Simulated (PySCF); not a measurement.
# Sm⁴⁷⁺, Sm⁴⁸⁺, Sm⁴⁹⁺: ionisation energies in even-tempered 16s10p4d4f, part 2 of 3

Aim: the ionisation energy of samarium from differences of total energies, at each level of theory, and how far each lands from the tabulated value where there is one.

PySCF 2.14.0; even-tempered 16s10p4d4f, the non-relativistic Hamiltonian (point nucleus). The scripts are equivalent inputs of a driver's runs. Earlier steps stand in the parts before.

### 3 Sm⁴⁸⁺

Level: UHF.

The input, input.py:

```python
from pyscf import gto, scf, dft, mp, cc
mol = gto.M(atom="Sm 0 0 0", charge=48, spin=2, symmetry="D2h",
            basis=gto.etbs([(0, 16, 10, 2.5), (1, 10, 14, 2.5), (2, 4, 54, 2.7), (3, 4, 80, 2.7)]))
mf = scf.UHF(mol)
mf.irrep_nelec = {'Ag': (3, 3), 'B1u': (2, 1), 'B2u': (2, 1), 'B3u': (1, 1)}
mf.kernel()
```

The program printed:

```text
damping factor = 0
level_shift factor = 0
DIIS = <class 'pyscf.scf.diis.CDIIS'>
diis_start_cycle = 1
diis_space = 10
diis_damp = 0
SCF conv_tol = 1e-09
SCF conv_tol_grad = None
number electrons alpha = 8  beta = 6
cycle= 1 E= -7781.33861370049  delta_E= -0.00798  |g|= 0.0723  |ddm|= 0.0348
cycle= 2 E= -7781.33884533173  delta_E= -0.000232  |g|= 0.0134  |ddm|= 0.00595
cycle= 3 E= -7781.33885347752  delta_E= -8.15e-06  |g|= 0.00014  |ddm|= 0.00133
cycle= 4 E= -7781.33885347809  delta_E= -5.66e-10  |g|= 1.31e-05  |ddm|= 9.74e-06
converged SCF energy = -7781.33885347809  <S^2> = 2.0007359  2S+1 = 3.0004905
```

It used 3.3 s of CPU time after the integrals (shared host).

Orbital energies by shell (radii are means over both spins):

```csv
shell,electrons,mean orbital energy (eV),spread (eV),rms radius (bohr)
1s α,1,-47790.9,0,0.0283
1s β,1,-47779.1,0,0.0283
2s α,1,-10251.2,0,0.111
2s β,1,-10243.5,0,0.111
2p α,3,-9917.8,6.093,0.0957
2p β,3,-9904.0,8.574,0.0957
3s α,1,-4161.6,0,0.262
3s β,1,-4118.0,0,0.262
3p α,2,-4038.5,0,0.249
```

⟨S²⟩ = 2.001, ⟨L²⟩ = 2.00.

Spin-orbit constants on these orbitals (cm⁻¹; bare nucleus, screened nucleus, mean field): 3p 639800, 619200, 609800. To first order in LS coupling the lowest level has J = 0 and lies 75.6 eV below the centre of the term.

A non-relativistic calculation at this Z misses sizeable relativistic shifts. Spin-orbit coupling is strong in this species (close to jj coupling), so the high-spin LS determinant is a model state, not a physical level.

Level: LDA.

Changes to input.py:

```diff
@@ -3,3 +3,3 @@
             basis=gto.etbs([(0, 16, 10, 2.5), (1, 10, 14, 2.5), (2, 4, 54, 2.7), (3, 4, 80, 2.7)]))
-mf = scf.UHF(mol)
+mf = dft.UKS(mol, xc="LDA,VWN")
 mf.irrep_nelec = {'Ag': (3, 3), 'B1u': (2, 1), 'B2u': (2, 1), 'B3u': (1, 1)}
```

The program printed:

```text
damping factor = 0
level_shift factor = 0
DIIS = <class 'pyscf.scf.diis.CDIIS'>
diis_start_cycle = 1
diis_space = 10
diis_damp = 0
SCF conv_tol = 1e-09
SCF conv_tol_grad = None
number electrons alpha = 8  beta = 6
XC functionals = LDA,VWN
    P. A. M. Dirac.,  Math. Proc. Cambridge Philos. Soc. 26, 376 (1930)
    F. Bloch.,  Z. Phys. 57, 545 (1929)
    S. H. Vosko, L. Wilk, and M. Nusair.,  Can. J. Phys. 58, 1200 (1980)
cycle= 1 E= -7774.76472075435  delta_E= -0.0166  |g|= 0.0506  |ddm|= 0.0361
cycle= 2 E= -7774.76472699701  delta_E= -6.24e-06  |g|= 0.00293  |ddm|= 0.000783
cycle= 3 E= -7774.76472702  delta_E= -2.3e-08  |g|= 5.64e-05  |ddm|= 4.94e-05
cycle= 4 E= -7774.76472702001  delta_E= -6.37e-12  |g|= 1.11e-06  |ddm|= 1.69e-06
converged SCF energy = -7774.76472702001  <S^2> = 2.0001004  2S+1 = 3.0000669
```

It used 0.25 s of CPU time after the integrals (shared host).

Level: PBE.

The input, input.py:

```python
from pyscf import gto, scf, dft, mp, cc
mol = gto.M(atom="Sm 0 0 0", charge=48, spin=2, symmetry="D2h",
            basis=gto.etbs([(0, 16, 10, 2.5), (1, 10, 14, 2.5), (2, 4, 54, 2.7), (3, 4, 80, 2.7)]))
mf = dft.UKS(mol, xc="PBE")
mf.irrep_nelec = {'Ag': (3, 3), 'B1u': (2, 1), 'B2u': (2, 1), 'B3u': (1, 1)}
mf.kernel()
```

The program printed:

```text
damping factor = 0
level_shift factor = 0
DIIS = <class 'pyscf.scf.diis.CDIIS'>
diis_start_cycle = 1
diis_space = 10
diis_damp = 0
SCF conv_tol = 1e-09
SCF conv_tol_grad = None
number electrons alpha = 8  beta = 6
XC functionals = PBE
    J. P. Perdew, K. Burke, and M. Ernzerhof.,  Phys. Rev. Lett. 77, 3865 (1996)
    J. P. Perdew, K. Burke, and M. Ernzerhof.,  Phys. Rev. Lett. 78, 1396 (1997)
    J. P. Perdew, K. Burke, and M. Ernzerhof.,  Phys. Rev. Lett. 77, 3865 (1996)
    J. P. Perdew, K. Burke, and M. Ernzerhof.,  Phys. Rev. Lett. 78, 1396 (1997)
cycle= 1 E= -7781.40383182317  delta_E= -0.0108  |g|= 0.0203  |ddm|= 0.0312
cycle= 2 E= -7781.4038359048  delta_E= -4.08e-06  |g|= 0.000789  |ddm|= 0.000926
cycle= 3 E= -7781.4038359119  delta_E= -7.1e-09  |g|= 4.04e-05  |ddm|= 3.76e-05
cycle= 4 E= -7781.4038359119  delta_E= -3.64e-12  |g|= 1.23e-06  |ddm|= 1.37e-06
converged SCF energy = -7781.4038359119  <S^2> = 2.0001871  2S+1 = 3.0001247
```

It used 0.35 s of CPU time after the integrals (shared host).

Level: PBE0.

Changes to input.py:

```diff
@@ -3,3 +3,3 @@
             basis=gto.etbs([(0, 16, 10, 2.5), (1, 10, 14, 2.5), (2, 4, 54, 2.7), (3, 4, 80, 2.7)]))
-mf = dft.UKS(mol, xc="PBE")
+mf = dft.UKS(mol, xc="PBE0")
 mf.irrep_nelec = {'Ag': (3, 3), 'B1u': (2, 1), 'B2u': (2, 1), 'B3u': (1, 1)}
```

The program printed:

```text
damping factor = 0
level_shift factor = 0
DIIS = <class 'pyscf.scf.diis.CDIIS'>
diis_start_cycle = 1
diis_space = 10
diis_damp = 0
SCF conv_tol = 1e-09
SCF conv_tol_grad = None
number electrons alpha = 8  beta = 6
XC functionals = PBE0
    C. Adamo and V. Barone.,  J. Chem. Phys. 110, 6158 (1999)
    M. Ernzerhof and G. E. Scuseria.,  J. Chem. Phys. 110, 5029 (1999)
cycle= 1 E= -7781.53603925993  delta_E= -0.00797  |g|= 0.026  |ddm|= 0.0293
cycle= 2 E= -7781.53605881785  delta_E= -1.96e-05  |g|= 0.00196  |ddm|= 0.00195
cycle= 3 E= -7781.53605894807  delta_E= -1.3e-07  |g|= 5.53e-05  |ddm|= 0.000169
cycle= 4 E= -7781.53605894813  delta_E= -6e-11  |g|= 1.71e-06  |ddm|= 3.47e-06
converged SCF energy = -7781.53605894813  <S^2> = 2.0002907  2S+1 = 3.0001938
```

It used 0.79 s of CPU time after the integrals (shared host).

Level: r2SCAN.

Changes to input.py:

```diff
@@ -3,3 +3,3 @@
             basis=gto.etbs([(0, 16, 10, 2.5), (1, 10, 14, 2.5), (2, 4, 54, 2.7), (3, 4, 80, 2.7)]))
-mf = dft.UKS(mol, xc="PBE0")
+mf = dft.UKS(mol, xc="R2SCAN")
 mf.irrep_nelec = {'Ag': (3, 3), 'B1u': (2, 1), 'B2u': (2, 1), 'B3u': (1, 1)}
```

The program printed:

```text
damping factor = 0
level_shift factor = 0
DIIS = <class 'pyscf.scf.diis.CDIIS'>
diis_start_cycle = 1
diis_space = 10
diis_damp = 0
SCF conv_tol = 1e-09
SCF conv_tol_grad = None
number electrons alpha = 8  beta = 6
XC functionals = R2SCAN
    J. W. Furness, A. D. Kaplan, J. Ning, J. P. Perdew, and J. Sun.,  J. Phys. Chem. Lett. 11, 8208-8215 (2020)
    J. W. Furness, A. D. Kaplan, J. Ning, J. P. Perdew, and J. Sun.,  J. Phys. Chem. Lett. 11, 9248-9248 (2020)
    J. W. Furness, A. D. Kaplan, J. Ning, J. P. Perdew, and J. Sun.,  J. Phys. Chem. Lett. 11, 8208-8215 (2020)
    J. W. Furness, A. D. Kaplan, J. Ning, J. P. Perdew, and J. Sun.,  J. Phys. Chem. Lett. 11, 9248-9248 (2020)
cycle= 1 E= -7781.82757200725  delta_E= -0.00888  |g|= 0.0351  |ddm|= 0.0363
cycle= 2 E= -7781.82759562175  delta_E= -2.36e-05  |g|= 0.0025  |ddm|= 0.00213
cycle= 3 E= -7781.82759574963  delta_E= -1.28e-07  |g|= 4.53e-05  |ddm|= 0.000169
cycle= 4 E= -7781.82759574965  delta_E= -2.27e-11  |g|= 1.84e-06  |ddm|= 1.53e-06
converged SCF energy = -7781.82759574965  <S^2> = 2.0004587  2S+1 = 3.0003058
```

It used 0.83 s of CPU time after the integrals (shared host).

Level: PBEsol.

Changes to input.py:

```diff
@@ -3,3 +3,3 @@
             basis=gto.etbs([(0, 16, 10, 2.5), (1, 10, 14, 2.5), (2, 4, 54, 2.7), (3, 4, 80, 2.7)]))
-mf = dft.UKS(mol, xc="R2SCAN")
+mf = dft.UKS(mol, xc="PBEsol")
 mf.irrep_nelec = {'Ag': (3, 3), 'B1u': (2, 1), 'B2u': (2, 1), 'B3u': (1, 1)}
```

The program printed:

```text
damping factor = 0
level_shift factor = 0
DIIS = <class 'pyscf.scf.diis.CDIIS'>
diis_start_cycle = 1
diis_space = 10
diis_damp = 0
SCF conv_tol = 1e-09
SCF conv_tol_grad = None
number electrons alpha = 8  beta = 6
XC functionals = PBEsol
    J. P. Perdew, A. Ruzsinszky, G. I. Csonka, O. A. Vydrov, G. E. Scuseria, L. A. Constantin, X. Zhou, and K. Burke.,  Phys. Rev. Lett. 100, 136406 (2008)
    J. P. Perdew, A. Ruzsinszky, G. I. Csonka, O. A. Vydrov, G. E. Scuseria, L. A. Constantin, X. Zhou, and K. Burke.,  Phys. Rev. Lett. 100, 136406 (2008)
cycle= 1 E= -7778.41650252099  delta_E= -0.0119  |g|= 0.0308  |ddm|= 0.0319
cycle= 2 E= -7778.41650728501  delta_E= -4.76e-06  |g|= 0.0016  |ddm|= 0.000873
cycle= 3 E= -7778.41650729643  delta_E= -1.14e-08  |g|= 6.78e-05  |ddm|= 4.19e-05
cycle= 4 E= -7778.41650729647  delta_E= -4e-11  |g|= 1.4e-06  |ddm|= 2.73e-06
converged SCF energy = -7778.41650729647  <S^2> = 2.0001594  2S+1 = 3.0001063
```

It used 0.44 s of CPU time after the integrals (shared host).

Level: BLYP.

Changes to input.py:

```diff
@@ -3,3 +3,3 @@
             basis=gto.etbs([(0, 16, 10, 2.5), (1, 10, 14, 2.5), (2, 4, 54, 2.7), (3, 4, 80, 2.7)]))
-mf = dft.UKS(mol, xc="PBEsol")
+mf = dft.UKS(mol, xc="BLYP")
 mf.irrep_nelec = {'Ag': (3, 3), 'B1u': (2, 1), 'B2u': (2, 1), 'B3u': (1, 1)}
```

The program printed:

```text
damping factor = 0
level_shift factor = 0
DIIS = <class 'pyscf.scf.diis.CDIIS'>
diis_start_cycle = 1
diis_space = 10
diis_damp = 0
SCF conv_tol = 1e-09
SCF conv_tol_grad = None
number electrons alpha = 8  beta = 6
XC functionals = BLYP
    A. D. Becke.,  Phys. Rev. A 38, 3098 (1988)
    C. Lee, W. Yang, and R. G. Parr.,  Phys. Rev. B 37, 785 (1988)
    B. Miehlich, A. Savin, H. Stoll, and H. Preuss.,  Chem. Phys. Lett. 157, 200 (1989)
cycle= 1 E= -7782.18083714546  delta_E= -0.0115  |g|= 0.0191  |ddm|= 0.0327
cycle= 2 E= -7782.18084132147  delta_E= -4.18e-06  |g|= 0.00068  |ddm|= 0.000967
cycle= 3 E= -7782.18084132908  delta_E= -7.61e-09  |g|= 1.68e-05  |ddm|= 3.99e-05
cycle= 4 E= -7782.18084132907  delta_E= 1.09e-11  |g|= 1.45e-07  |ddm|= 9.29e-07
converged SCF energy = -7782.18084132907  <S^2> = 2.0001821  2S+1 = 3.0001214
```

It used 0.42 s of CPU time after the integrals (shared host).

Level: MP2 (outer shells).

The input, input.py:

```python
from pyscf import gto, scf, dft, mp, cc
mol = gto.M(atom="Sm 0 0 0", charge=48, spin=2, symmetry="D2h",
            basis=gto.etbs([(0, 16, 10, 2.5), (1, 10, 14, 2.5), (2, 4, 54, 2.7), (3, 4, 80, 2.7)]))
mf = scf.UHF(mol)
mf.irrep_nelec = {'Ag': (3, 3), 'B1u': (2, 1), 'B2u': (2, 1), 'B3u': (1, 1)}
mf.kernel()
mp.UMP2(mf, frozen=1).kernel()
```

This step left no log, only its results.

CPU time 0.59 s on a shared host, the integrals not counted.

With 12 electrons correlated, the MP2 correlation energy is -0.49945 hartree (-0.12210 same spin, -0.37735 opposite spin); the SCS form gives -0.49352. Largest pairs of shells: 2p-2p -0.1974, 3s-3p -0.0728, 2s-2p -0.0558, 3s-3s -0.0508, 2p-3p -0.0452.

Radial density 4πr²ρ of Sm⁴⁸⁺ at UHF:

```csv
r (bohr),density,spin density
0.000420,0.358,0.000
0.000706,0.976,0.000
0.00119,2.60,0.000
0.00200,6.66,0.000
0.00336,15.9,0.002
0.00565,33.9,0.014
0.00951,59.7,0.083
0.0160,77.7,0.437
0.0269,70.3,1.714
0.0453,73.0,3.861
0.0761,92.8,2.201
0.128,41.5,1.333
0.215,24.3,11.017
0.362,5.52,2.513
0.609,0.0502,0.015
```

[end of part 2 of 3]
